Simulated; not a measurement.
# Mg on a Ga site in GaP, part 2 of 4

Aim: make a Mg on a Ga site in a supercell of 32 atoms of GaP, relax it, in the charges 0, -1, and find its formation energy, moment and surroundings.

DFT LDA, scalar-relativistic, plane waves, PAW. Earlier steps stand in the parts before.

## 5. Dielectric tensors of the host

input.yaml

```yaml
crystal:
  lattice:
    - [0.0, 2.6956551189, 2.6956551189]
    - [2.6956551189, 0.0, 2.6956551189]
    - [2.6956551189, 2.6956551189, 0.0]
  atoms:
    - { symbol: Ga, position: [0.0, 0.0, 0.0] }
    - { symbol: P, position: [0.75, 0.75, 0.75] }
basis:
  ecutwfc: 420
kpoints:
  mp_grid: { grid: [8, 8, 8] }
hamiltonian:
  xc: lda
scf:
  occupations: { method: fixed }
output: {}
phonons:
  method: dfpt
  dielectric: true
  rigid_motions: translations
```

The run is started by

```console
$ dft run input.yaml --threads 4 --pin off --max-ram 8192MiB --backend cpu --events-out ev --progress --plain --runs-dir out
```

Output:

```text
Warning: RAYON_NUM_THREADS=4 ignored (pool sized by the plan → 4); use --threads N
[... 7 set-up lines as earlier in the session ...]
Crystal: 2 atoms, lattice volume = 39.176 Å³
Basis set: ecut = 420 eV, 749 PW (Γ), exchange–correlation on 54×54×54 points (8 copies of the dense FFT grid, shifted against one another)
Bands: 13, of which v1, the nominal top of the filled ones, is band 9 counted from 1 (8 counted from 0)
[... 1 set-up line as earlier in the session ...]
k-points: 95 of 512 (irreducible under 4 space group operations, time reversal used)
[... 10 set-up lines as earlier in the session ...]
SCF iter   1: F=—  HF=-4433.771595 eV  |F-HF|=—  |Δ(HF+E_count)|=         —  Δρ=6.36e-3  dr2=1.57e-2  ethr=1.77e-3  ⟨swp⟩=5.0  Hψ=6542  notcnv=0  defer=169
preconditioner: auto → none  [insulator: Δε(μ)=1.372 eV  Ē_g=15.646 eV  n_scr=14 (ndim 8)  ℏωp=25.2 eV  f_vac=0.009  ε∞_Penn≈3.6]
SCF iter   2: F=—  HF=-4433.766067 eV  |F-HF|=—  |Δ(HF+E_count)|=   5.53e-3  Δρ=3.10e-3  dr2=1.60e-3  ethr=8.74e-5  ⟨swp⟩=2.7  Hψ=2469  notcnv=0  defer=186
SCF iter   3: F=—  HF=-4433.765654 eV  |F-HF|=—  |Δ(HF+E_count)|=   4.13e-4  Δρ=9.67e-4  dr2=2.76e-4  ethr=8.88e-6  ⟨swp⟩=2.7  Hψ=2397  notcnv=0  defer=185
SCF iter   4: F=—  HF=-4433.765547 eV  |F-HF|=—  |Δ(HF+E_count)|=   1.07e-4  Δρ=3.72e-4  dr2=2.38e-5  ethr=1.53e-6  ⟨swp⟩=2.0  Hψ=2294  notcnv=0  defer=178
SCF iter   5: F=—  HF=-4433.765544 eV  |F-HF|=—  |Δ(HF+E_count)|=   2.72e-6  Δρ=1.90e-5  dr2=9.67e-8  ethr=1.32e-7  ⟨swp⟩=2.9  Hψ=2111  notcnv=0  defer=162
SCF iter   6: F=—  HF=-4433.765545 eV  |F-HF|=—  |Δ(HF+E_count)|=   8.16e-7  Δρ=3.93e-6  dr2=7.42e-9  ethr=5.37e-10  ⟨swp⟩=3.7  Hψ=2448  notcnv=0  defer=162
SCF iter   7: F=—  HF=-4433.765545 eV  |F-HF|=—  |Δ(HF+E_count)|=   1.72e-9  Δρ=8.61e-7  dr2=1.57e-10  ethr=4.12e-11  ⟨swp⟩=2.0  Hψ=1584  notcnv=0  defer=163
SCF iter   8: F=-4433.765545 eV  HF=-4433.765545 eV  |F-HF|=3.64e-12  |Δ(HF+E_count)|=  8.37e-11  Δρ=1.33e-7  dr2=5.20e-12  ethr=1.00e-12  ⟨swp⟩=10.7  Hψ=8669  notcnv=0
SCF 1 converged in 8 iterations: F = -4433.765545 eV  dr2 = 5.20e-12
DFPT response loops at Γ: preconditioner auto → none (the input reference at scf.mixing.eps_inf says where Resta's filter doesn't serve); β = 0.50; Broyden in place of MSR1
── the response to a field inside a basis, on 10×10×10 k-points: an SCF that follows is theirs, and a resumed run solves both again ──
Bands: 10, of which v1, the nominal top of the filled ones, is band 9 counted from 1 (8 counted from 0)
k-points: 110
[... 2 lines left out ...]
Eigensolver: Dense (110 Hₖ)
[... 5 lines left out ...]
SCF 1 converged in 4 iterations: F = -4433.767518 eV  dr2 = 8.73e-9
DFPT response loops at Γ: mixed as the last ones told, above
WARN: field response: ε∞ stands inside a basis, on 10×10×10 points; the force constants stand on the 8×8×8 k-mesh, whose period is 10.77 times the interband length at k = (0.0000, 0.0000, 0.0000), direct gap 1.881 eV, under 14: take them and everything formed from them as unconverged, and compare with a denser kpoints.mp_grid
SCF converged after 8 iterations
Free energy (F): -4433.765545 eV
Harris-Foulkes:  -4433.765545 eV  (|F-HF|=3.64e-12)
Internal energy: -4433.765545 eV  (E = F + TS)
E sigma→0 (E₀):  -4433.765545 eV
Fermi energy:    7.261582 eV
--- Per-component energies (eV) ---
  E_band       = -58.363164
  E_kinetic    = 187.693187
  E_local      = -2183.885696  (includes V_loc(G=0)·N_el)
  E_nonlocal   = 462.042768
  E_hartree    = 1009.029861
  E_xc         = -130.660396
  E_vxc        = -120.347798  (∫ρ·V_xc dr)
  E_paw        = -2452.774851  (= ΣΔE_a)
  E_vpaw       = -421.925244  (= ΣTr[D̂ρ^β])
  E_aug_tail   = -0.000127  (compensation charges beyond the density's cutoff)
  E_ewald      = -1327.056124
  E_core_change = 1.845831  (= ΣΔE_core)
  E_smearing   = -0.000000  (= −TS)
  E_closure    = -0.000000  (closes the sum)
  Σ components = -4433.765545   (vs F -4433.765545, Δ=0.00e0)
--- Band table (eV; the first three rows and the last of 95) ---
  k-point 0: bands = ["-7.4821", "-7.4821", "-7.4821", "-7.3736", "-7.3736", "-5.5087", "7.2616", "7.2616", "7.2616", "9.1425", "11.0385", "11.0385", "11.0385"]
  k-point 1: bands = ["-7.4970", "-7.4769", "-7.4769", "-7.3737", "-7.3737", "-5.2976", "5.5792", "7.0151", "7.0151", "9.7184", "11.4058", "11.4058", "11.6761"]
  k-point 2: bands = ["-7.5295", "-7.4659", "-7.4659", "-7.3723", "-7.3723", "-4.6975", "3.2511", "6.5579", "6.5579", "9.3631", "11.9248", "11.9248", "13.6085"]
  k-point 94: bands = ["-7.5862", "-7.4403", "-7.4167", "-7.3909", "-7.3641", "-2.2470", "0.4738", "3.4834", "3.6264", "11.8600", "12.1655", "13.2566", "13.3182"]
--- Phonons (Γ-DFPT): 2 representative perturbations + reference, on 95 of 512 k-points (Σ response iterations 6) ---
  k mesh reduced under 4 symmetry operations, with k and −k counted as one. Each operation leaves every solved perturbation unchanged. A smaller set is not considered because the run solves the response to a homogeneous field
  ASR residual: 1.117e-4 → 0.000e0 eV/Å²; symmetrization residual: 2.508e-6 eV/Å²
  ASR residual per site (eV/Å²): 1.52e-5 1.12e-4
  Γ frequencies (cm⁻¹): 0.00 0.00 0.00 364.86 364.86 364.86
  ε∞ (high-frequency dielectric tensor):
       10.643859     0.000000    -0.000000
        0.000000    10.643859     0.000000
       -0.000000     0.000000    10.643859
  ε⁰ (static dielectric tensor: ions relaxed, cell fixed):
       12.488928     0.000000     0.000000
        0.000000    12.488928     0.000000
        0.000000     0.000000    12.488928
  ε⁰ − ε∞ (ionic part):
        1.845069     0.000000     0.000000
        0.000000     1.845069     0.000000
        0.000000     0.000000     1.845069
  softest optical mode at Γ: 364.86 cm⁻¹; the repairs (sum rule, projections) moved no ω² at Γ by more than (1.05 cm⁻¹)²
  Born effective charges Z* (e; rows j = field, columns β = displacement):
    site 0:
         2.04792    0.00000    0.00000
         0.00000    2.04792    0.00000
        -0.00000    0.00000    2.04792
    site 1:
        -2.04792   -0.00000   -0.00000
        -0.00000   -2.04792   -0.00000
         0.00000   -0.00000   -2.04792
  Z* charge neutrality: 6.173e-5 e pre-enforcement
  solved inside a basis spanned on kpoints, on 10×10×10 k-points transformed towards the longest dipole: ε∞ is read to err by 2.9e-2, Z* by 1.4e-2 e (field_mesh: kpoints solves on kpoints); Z* is corrected for what the basis lacks
  optical modes at Γ without the LO–TO term, one row a degenerate level:
      ω (cm⁻¹)  modes    IR ((D/Å)²/amu)
        364.86      3            13.5349
  optical modes at Γ + LO–TO along q̂ = [1.0000, 0.0000, 0.0000]:
      ω (cm⁻¹)  modes    IR ((D/Å)²/amu)
        364.86      2             9.0232
        395.22      1             4.5116
  optical modes at Γ + LO–TO along q̂ = [0.0000, 1.0000, 0.0000]:
      ω (cm⁻¹)  modes    IR ((D/Å)²/amu)
        364.86      2             9.0232
        395.22      1             4.5116
  optical modes at Γ + LO–TO along q̂ = [0.0000, 0.0000, 1.0000]:
      ω (cm⁻¹)  modes    IR ((D/Å)²/amu)
        364.86      2             9.0232
        395.22      1             4.5116
```

Wall time 24 s (4 threads of Arm Neoverse N1, shared host); peak memory 0.53 GiB.

The static tensor (mean 12.49) goes into the defect inputs, where it screens the image charges.

## 6. The perfect supercell

input.yaml

```yaml
crystal:
  lattice:
    - [5.3913102379, 5.3913102379, -5.3913102379]
    - [-5.3913102379, -5.3913102379, -5.3913102379]
    - [-5.3913102379, 5.3913102379, 5.3913102379]
  atoms:
    - { symbol: Ga, position: [0.25, 0.0, 0.75] }
    - { symbol: Ga, position: [0.5, 0.75, 0.75] }
    - { symbol: Ga, position: [0.75, 0.5, 0.75] }
    - { symbol: Ga, position: [0.75, 0.0, 0.25] }
    - { symbol: Ga, position: [0.0, 1.0, 0.0] }
    - { symbol: Ga, position: [0.25, 0.75, 0.0] }
    - { symbol: Ga, position: [0.5, 0.5, 0.0] }
    - { symbol: Ga, position: [0.75, 0.25, 0.0] }
    - { symbol: Ga, position: [0.0, 0.25, 0.75] }
    - { symbol: Ga, position: [0.5, 0.0, 0.5] }
    - { symbol: Ga, position: [0.75, 0.75, 0.5] }
    - { symbol: Ga, position: [0.0, 0.75, 0.25] }
    - { symbol: Ga, position: [0.25, 0.5, 0.25] }
    - { symbol: Ga, position: [0.5, 0.25, 0.25] }
    - { symbol: Ga, position: [0.0, 0.5, 0.5] }
    - { symbol: Ga, position: [0.25, 0.25, 0.5] }
    - { symbol: P, position: [0.25, 0.0, 0.0] }
    - { symbol: P, position: [0.5, 0.75, 0.0] }
    - { symbol: P, position: [0.75, 0.5, 0.0] }
    - { symbol: P, position: [0.75, 0.0, 0.5] }
    - { symbol: P, position: [0.0, 0.0, 0.25] }
    - { symbol: P, position: [0.25, 0.75, 0.25] }
    - { symbol: P, position: [0.5, 0.5, 0.25] }
    - { symbol: P, position: [0.75, 0.25, 0.25] }
    - { symbol: P, position: [0.0, 0.25, 0.0] }
    - { symbol: P, position: [0.5, 0.0, 0.75] }
    - { symbol: P, position: [0.75, 0.75, 0.75] }
    - { symbol: P, position: [0.0, 0.75, 0.5] }
    - { symbol: P, position: [0.25, 0.5, 0.5] }
    - { symbol: P, position: [0.5, 0.25, 0.5] }
    - { symbol: P, position: [0.0, 0.5, 0.75] }
    - { symbol: P, position: [0.25, 0.25, 0.75] }
basis:
  ecutwfc: 420
  xc_grid: 2
kpoints:
  mp_grid: { grid: [2, 2, 2], shift: [0.5, 0.5, 0.5] }
hamiltonian:
  xc: lda
scf:
  occupations: { method: gaussian, width: 0.01 }
output:
  forces: true
  stress: true
  eigenvalues: true
  write_density: true
  write_potential: true
  elf: true
  volumetric_format: npy
```

The run is started by

```console
$ dft run input.yaml --threads 4 --pin off --max-ram 8192MiB --backend cpu --events-out ev --progress --plain --runs-dir out
```

Output:

```text
Warning: RAYON_NUM_THREADS=4 ignored (pool sized by the plan → 4); use --threads N
[... 7 set-up lines as earlier in the session ...]
Crystal: 32 atoms, lattice volume = 626.820 Å³
Basis set: ecut = 420 eV, 12215 PW (Γ), exchange–correlation on 128×128×128 points (8 copies of the dense FFT grid, shifted against one another)
Bands: 176, of which v1, the nominal top of the filled ones, is band 144 counted from 1 (143 counted from 0)
Symmetry: 384 space group operations
Space group: F-43m (ITA 216), of the structure as read, at distance tolerance 8.6e-5 Å
k-points: 2 of 8 (time reversal used)
[... 10 set-up lines as earlier in the session ...]
SCF iter   1: F=—  HF=-70940.333279 eV  |F-HF|=—  |Δ(HF+E_count)|=         —  Δρ=6.82e-3  dr2=2.49e-1  ethr=1.77e-3  ⟨swp⟩=7.5  Hψ=1461  notcnv=0
preconditioner: auto → Resta (q_TF=auto, 2.397 Å⁻¹)  ε∞=4.2  [insulator: Δε(μ)=2.091 eV  Ē_g=14.036 eV  σ=0.010 eV  W_gap=1.00  n_scr=140 (ndim 8)  ℏωp=25.2 eV  f_vac=0.010  D(μ)=0.00/eV (n_scr^D=0)  ε∞_Penn≈4.2]
SCF iter   2: F=—  HF=-70940.267875 eV  |F-HF|=—  |Δ(HF+E_count)|=   6.54e-2  Δρ=3.23e-3  dr2=5.59e-2  ethr=8.63e-5  ⟨swp⟩=2.0  Hψ=507  notcnv=0  defer=40
SCF iter   3: F=—  HF=-70940.254305 eV  |F-HF|=—  |Δ(HF+E_count)|=   1.36e-2  Δρ=6.68e-4  dr2=1.98e-3  ethr=1.94e-5  ⟨swp⟩=3.0  Hψ=480  notcnv=0  defer=40
SCF iter   4: F=—  HF=-70940.253593 eV  |F-HF|=—  |Δ(HF+E_count)|=   7.12e-4  Δρ=2.85e-4  dr2=4.92e-4  ethr=6.88e-7  ⟨swp⟩=2.0  Hψ=620  notcnv=0  defer=40
SCF iter   5: F=—  HF=-70940.253497 eV  |F-HF|=—  |Δ(HF+E_count)|=   9.61e-5  Δρ=7.54e-5  dr2=4.54e-5  ethr=1.71e-7  ⟨swp⟩=2.0  Hψ=600  notcnv=0  defer=40
SCF iter   6: F=—  HF=-70940.253660 eV  |F-HF|=—  |Δ(HF+E_count)|=   1.63e-4  Δρ=1.29e-5  dr2=1.40e-6  ethr=1.58e-8  ⟨swp⟩=2.0  Hψ=381  notcnv=0  defer=40
SCF iter   7: F=-70940.253660 eV  HF=-70940.253660 eV  |F-HF|=7.93e-9  |Δ(HF+E_count)|=   4.42e-7  Δρ=2.41e-6  dr2=3.18e-8  ethr=3.47e-11  ⟨swp⟩=15.0  Hψ=2950  notcnv=0
SCF 1 converged in 7 iterations: F = -70940.253660 eV  dr2 = 3.18e-8
SCF converged after 7 iterations
Free energy (F): -70940.253660 eV
Harris-Foulkes:  -70940.253660 eV  (|F-HF|=7.93e-9)
Internal energy: -70940.253660 eV  (E = F + TS)
E sigma→0 (E₀):  -70940.253660 eV
Fermi energy:    7.634440 eV
--- Per-component energies (eV) ---
  E_band       = -933.563399
  E_kinetic    = 3003.176884
  E_local      = -34942.502051  (includes V_loc(G=0)·N_el)
  E_nonlocal   = 7392.721098
  E_hartree    = 16144.685705
  E_xc         = -2090.602637
  E_vxc        = -1925.610440  (∫ρ·V_xc dr)
  E_paw        = -39244.365954  (= ΣΔE_a)
  E_vpaw       = -6750.710903  (= ΣTr[D̂ρ^β])
  E_aug_tail   = -0.002027  (compensation charges beyond the density's cutoff)
  E_ewald      = -21232.897980
  E_core_change = 29.533302  (= ΣΔE_core)
  E_smearing   = -0.000000  (= −TS)
  E_closure    = 0.000000  (closes the sum)
  Σ components = -70940.253660   (vs F -70940.253660, Δ=0.00e0)
--- Forces (eV/Å), atoms counted from 1 ---
  atom   1  Ga    -0.00000000    -0.00000000    -0.00000000
  atom   2  Ga    -0.00000000    -0.00000000     0.00000000
  atom   3  Ga    -0.00000000    -0.00000000    -0.00000000
  atom   4  Ga    -0.00000000     0.00000000     0.00000000
  atom   5  Ga    -0.00000000     0.00000000     0.00000000
  atom   6  Ga    -0.00000000     0.00000000    -0.00000000
  atom   7  Ga    -0.00000000    -0.00000000    -0.00000000
  atom   8  Ga    -0.00000000    -0.00000000     0.00000000
  atom   9  Ga    -0.00000000    -0.00000000     0.00000000
  atom  10  Ga    -0.00000000    -0.00000000     0.00000000
  atom  11  Ga    -0.00000000     0.00000000    -0.00000000
  atom  12  Ga    -0.00000000     0.00000000    -0.00000000
  atom  13  Ga    -0.00000000    -0.00000000    -0.00000000
  atom  14  Ga    -0.00000000    -0.00000000     0.00000000
  atom  15  Ga    -0.00000000    -0.00000000    -0.00000000
  atom  16  Ga    -0.00000000    -0.00000000    -0.00000000
  atom  17  P     -0.00000000    -0.00000000    -0.00000000
  atom  18  P     -0.00000000    -0.00000000     0.00000000
  atom  19  P     -0.00000000    -0.00000000     0.00000000
  atom  20  P     -0.00000000    -0.00000000     0.00000000
  atom  21  P     -0.00000000    -0.00000000    -0.00000000
  atom  22  P     -0.00000000    -0.00000000     0.00000000
  atom  23  P     -0.00000000    -0.00000000     0.00000000
  atom  24  P     -0.00000000    -0.00000000     0.00000000
  atom  25  P     -0.00000000    -0.00000000    -0.00000000
  atom  26  P     -0.00000000    -0.00000000     0.00000000
  atom  27  P     -0.00000000    -0.00000000     0.00000000
  atom  28  P     -0.00000000    -0.00000000     0.00000000
  atom  29  P     -0.00000000    -0.00000000    -0.00000000
  atom  30  P     -0.00000000    -0.00000000     0.00000000
  atom  31  P     -0.00000000    -0.00000000     0.00000000
  atom  32  P     -0.00000000    -0.00000000    -0.00000000
  max |Σ_I F_I| component: 2.63e-25 eV/Å
--- Stress (GPa, compression-positive) ---
        0.032058       0.000000      -0.000000
       -0.000000       0.032058      -0.000000
        0.000000      -0.000000       0.032058
  P = ⅓ Tr σ = 0.0321 GPa (0.321 kbar)
--- Band table (eV) ---
  k-point 0: bands = ["-7.5801", "-7.5801", "-7.5801", "-7.5801", "-7.5801", "-7.5801", "-7.5801", "-7.5801", "-7.5801", "-7.5801", "-7.5801", "-7.5801", "-7.5284", "-7.5284", "-7.5284", "-7.5284", "-7.4648", "-7.4648", "-7.4648", "-7.4648", "-7.4648", "-7.4648", "-7.4648", "-7.4648", "-7.4387", "-7.4387", "-7.4387", "-7.4387", "-7.4387", "-7.4387", "-7.4387", "-7.4387", "-7.4387", "-7.4387", "-7.4387", "-7.4387", "-7.4296", "-7.4296", "-7.4296", "-7.4296", "-7.4296", "-7.4296", "-7.4296", "-7.4296", "-7.4296", "-7.4296", "-7.4296", "-7.4296", "-7.3894", "-7.3894", "-7.3894", "-7.3894", "-7.3894", "-7.3894", "-7.3894", "-7.3894", "-7.3894", "-7.3894", "-7.3894", "-7.3894", "-7.3711", "-7.3711", "-7.3711", "-7.3711", "-7.3711", "-7.3711", "-7.3711", "-7.3711", "-7.3585", "-7.3585", "-7.3585", "-7.3585", "-7.3585", "-7.3585", "-7.3585", "-7.3585", "-7.3585", "-7.3585", "-7.3585", "-7.3585", "-4.6969", "-4.6969", "-4.6969", "-4.6969", "-2.9845", "-2.9845", "-2.9845", "-2.9845", "-2.9845", "-2.9845", "-2.9845", "-2.9845", "-2.9845", "-2.9845", "-2.9845", "-2.9845", "0.9207", "0.9207", "0.9207", "0.9207", "0.9207", "0.9207", "0.9207", "0.9207", "0.9207", "0.9207", "0.9207", "0.9207", "3.2517", "3.2517", "3.2517", "3.2517", "3.8453", "3.8453", "3.8453", "3.8453", "3.8453", "3.8453", "3.8453", "3.8453", "3.8453", "3.8453", "3.8453", "3.8453", "5.1182", "5.1182", "5.1182", "5.1182", "5.1182", "5.1182", "5.1182", "5.1182", "5.1182", "5.1182", "5.1182", "5.1182", "6.5585", "6.5585", "6.5585", "6.5585", "6.5585", "6.5585", "6.5585", "6.5585", "9.3637", "9.3637", "9.3637", "9.3637", "9.5675", "9.5675", "9.5675", "9.5675", "9.5675", "9.5675", "9.5675", "9.5675", "9.5675", "9.5675", "9.5675", "9.5675", "11.9252", "11.9252", "11.9252", "11.9252", "11.9252", "11.9252", "11.9252", "11.9252", "12.1542", "12.1542", "12.1542", "12.1542", "12.1542", "12.1542", "12.1542", "12.1542"]
[... 1 line left out ...]
```

It took 22 s on 4 threads of Arm Neoverse N1, shared host; peak memory 1.3 GiB.

Density in a lattice plane of the grid's cell (edges 9.34 and 9.34 Å, at 0.000 of the third edge), which holds Ga and P.

Ten even steps from '0' (-0.01 e/Å³) to '9' (52.25 e/Å³):
```
100000000000000000000000
000000000000000000000000
000000000000000000000000
000000100000000000000000
000002820000000000000000
000000100000000000000000
000000000000000000000000
000000000000000000000000
000000000000100000000000
000000000002820000000000
000000000000100000000000
000000000000000000000000
000000000000000000000000
000000000000000000100000
000000000000000002820000
000000000000000000100000
000000000000000000000000
000000000000000000000000
100000000000000000000000
920000000000000000000002
```
Columns run along the first of these edges and rows up along the second, over one cell in 24 and 20 even steps from the bottom left corner. Atoms in the plane (fractional): Ga at (0.25, 0.75), Ga at (0.75, 0.25), Ga at (1.00, 0.00), Ga at (0.50, 0.50), P at (0.25, 1.00), P at (0.75, 0.50), P at (1.00, 0.25), P at (0.50, 0.75).

ELF in the same plane.

Values, 12 rows by 12 columns:
```
0.25 0.48 0.79 0.89 0.67 0.10 0.21 0.34 0.14 0.02 0.18 0.26
0.11 0.15 0.48 0.27 0.26 0.67 0.66 0.78 0.34 0.02 0.09 0.18
0.00 0.11 0.24 0.29 0.28 0.90 0.01 0.65 0.21 0.01 0.02 0.02
0.02 0.18 0.26 0.24 0.48 0.79 0.88 0.66 0.10 0.21 0.34 0.14
0.02 0.09 0.18 0.12 0.15 0.47 0.28 0.26 0.66 0.65 0.78 0.34
0.01 0.02 0.02 0.01 0.11 0.23 0.23 0.28 0.88 0.01 0.66 0.21
0.21 0.34 0.14 0.02 0.18 0.26 0.23 0.47 0.79 0.90 0.67 0.10
0.64 0.78 0.34 0.02 0.09 0.18 0.11 0.15 0.48 0.28 0.26 0.67
0.01 0.66 0.21 0.01 0.02 0.02 0.01 0.12 0.24 0.29 0.27 0.89
0.92 0.67 0.10 0.21 0.34 0.14 0.02 0.18 0.26 0.24 0.48 0.79
0.28 0.26 0.67 0.66 0.78 0.34 0.02 0.09 0.18 0.11 0.15 0.48
0.48 0.28 0.92 0.01 0.64 0.21 0.01 0.02 0.02 0.00 0.11 0.25
```
Columns run along the first of these edges and rows up along the second, over one cell in 12 and 12 even steps from the bottom left corner. Atoms in the plane (fractional): Ga at (0.25, 0.75), Ga at (0.75, 0.25), Ga at (1.00, 0.00), Ga at (0.50, 0.50), P at (0.25, 1.00), P at (0.75, 0.50), P at (1.00, 0.25), P at (0.50, 0.75).

Both are smooth fields of the valence electrons: close to the nuclei they are not physical.

Maxima of ELF outside the ion cores: 0.92 in the shell around P, 0.7 Å from P; 0.92 on the P–Ga line, 0.7 Å from P.

The supercell's rows, in vectors of the relaxed cell: -1 -1 3; -1 -1 -1; 3 -1 -1.

## 7. The defect cell

The atom at (0.250, 0.000, 0.750) of the supercell is replaced. A small random displacement (spread 0.06 Å) lets the symmetry of the site break. Its neighbours are 4 P at 2.33 Å.

## 8. Relaxing the defect, charge 0

Edit input.yaml of step 6 so:

```diff
@@ -6,3 +6,3 @@
   atoms:
-    - { symbol: Ga, position: [0.25, 0.0, 0.75] }
+    - { symbol: Mg, position: [0.2357686255, -0.0135680144, 0.7371397222], spin: 0.2 }
     - { symbol: Ga, position: [0.5, 0.75, 0.75] }
@@ -22,3 +22,3 @@
     - { symbol: Ga, position: [0.25, 0.25, 0.5] }
-    - { symbol: P, position: [0.25, 0.0, 0.0] }
+    - { symbol: P, position: [0.2538214507, 0.0044619291, -0.0006975378], spin: 0.2 }
     - { symbol: P, position: [0.5, 0.75, 0.0] }
@@ -31,5 +31,5 @@
     - { symbol: P, position: [0.0, 0.25, 0.0] }
-    - { symbol: P, position: [0.5, 0.0, 0.75] }
+    - { symbol: P, position: [0.5127308432, 0.0180037328, 0.7636546314], spin: 0.2 }
     - { symbol: P, position: [0.75, 0.75, 0.75] }
-    - { symbol: P, position: [0.0, 0.75, 0.5] }
+    - { symbol: P, position: [-0.0051408582, 0.7460190086, 0.4935762644], spin: 0.2 }
     - { symbol: P, position: [0.25, 0.5, 0.5] }
@@ -37,3 +37,11 @@
     - { symbol: P, position: [0.0, 0.5, 0.75] }
-    - { symbol: P, position: [0.25, 0.25, 0.75] }
+    - { symbol: P, position: [0.2440444167, 0.2313907404, 0.7306931405], spin: 0.2 }
+  host:
+    lattice:
+      - [0.0, 2.6956551189, 2.6956551189]
+      - [2.6956551189, 0.0, 2.6956551189]
+      - [2.6956551189, 2.6956551189, 0.0]
+    atoms:
+      - { symbol: Ga, position: [0.0, 0.0, 0.0] }
+      - { symbol: P, position: [0.75, 0.75, 0.75] }
 basis:
@@ -49,4 +57,8 @@
   forces: true
-  stress: true
+  stress: false
   eigenvalues: true
+  populations: true
+  charged_corrections:
+    defect_position: [0.25, 0.0, 0.75]
+    epsilon: [[12.4889, 0.0, 0.0], [0.0, 12.4889, 0.0], [0.0, 0.0, 12.4889]]
   write_density: true
@@ -55 +67,7 @@
   volumetric_format: npy
+magnetization:
+  spin_polarized: true
+relax:
+  adjacent_minimum: "off"
+  f_tol: 0.025
+  max_steps: 45
```

The run is started by

```console
$ dft run input.yaml --threads 4 --pin off --max-ram 8192MiB --backend cpu --events-out ev --progress --plain --runs-dir out
```

Output (excerpt; [...] marks lines left out):

```text
Warning: RAYON_NUM_THREADS=4 ignored (pool sized by the plan → 4); use --threads N
[...]
[... 1 set-up line as earlier in the session ...]
Pseudopotential: Mg, paw, valence charge 10, recommended cutoff 420 eV (normal), Mg.paw
[... 3 set-up lines as earlier in the session ...]
[...]
Crystal: 32 atoms, lattice volume = 626.820 Å³
[...]
spin=Collinear: Kerker preconditioning applied to the charge; magnetization (m = ρ↑ − ρ↓) channel mixes plain (no charge-response kernel on spin).
[...]
spin=Collinear: Resta preconditioning applied to the charge; magnetization (m = ρ↑ − ρ↓) channel mixes plain (no charge-response kernel on spin).
SCF iter   3: F=—  HF=-69133.765736 eV  |F-HF|=—  |Δ(HF+E_count)|=   6.31e-3  Δρ=8.06e-4 (↑8.06e-4 ↓3.11e-4)  dr2=1.66e-2  dr2_m=8.45e-4  M=0.500 μB ∫|m|=0.508 μB  β_m=0.51  ethr=1.86e-5  ⟨swp⟩=3.5  Hψ=2096  notcnv=0  defer=190
```

(Continued in part 3 of 4.)
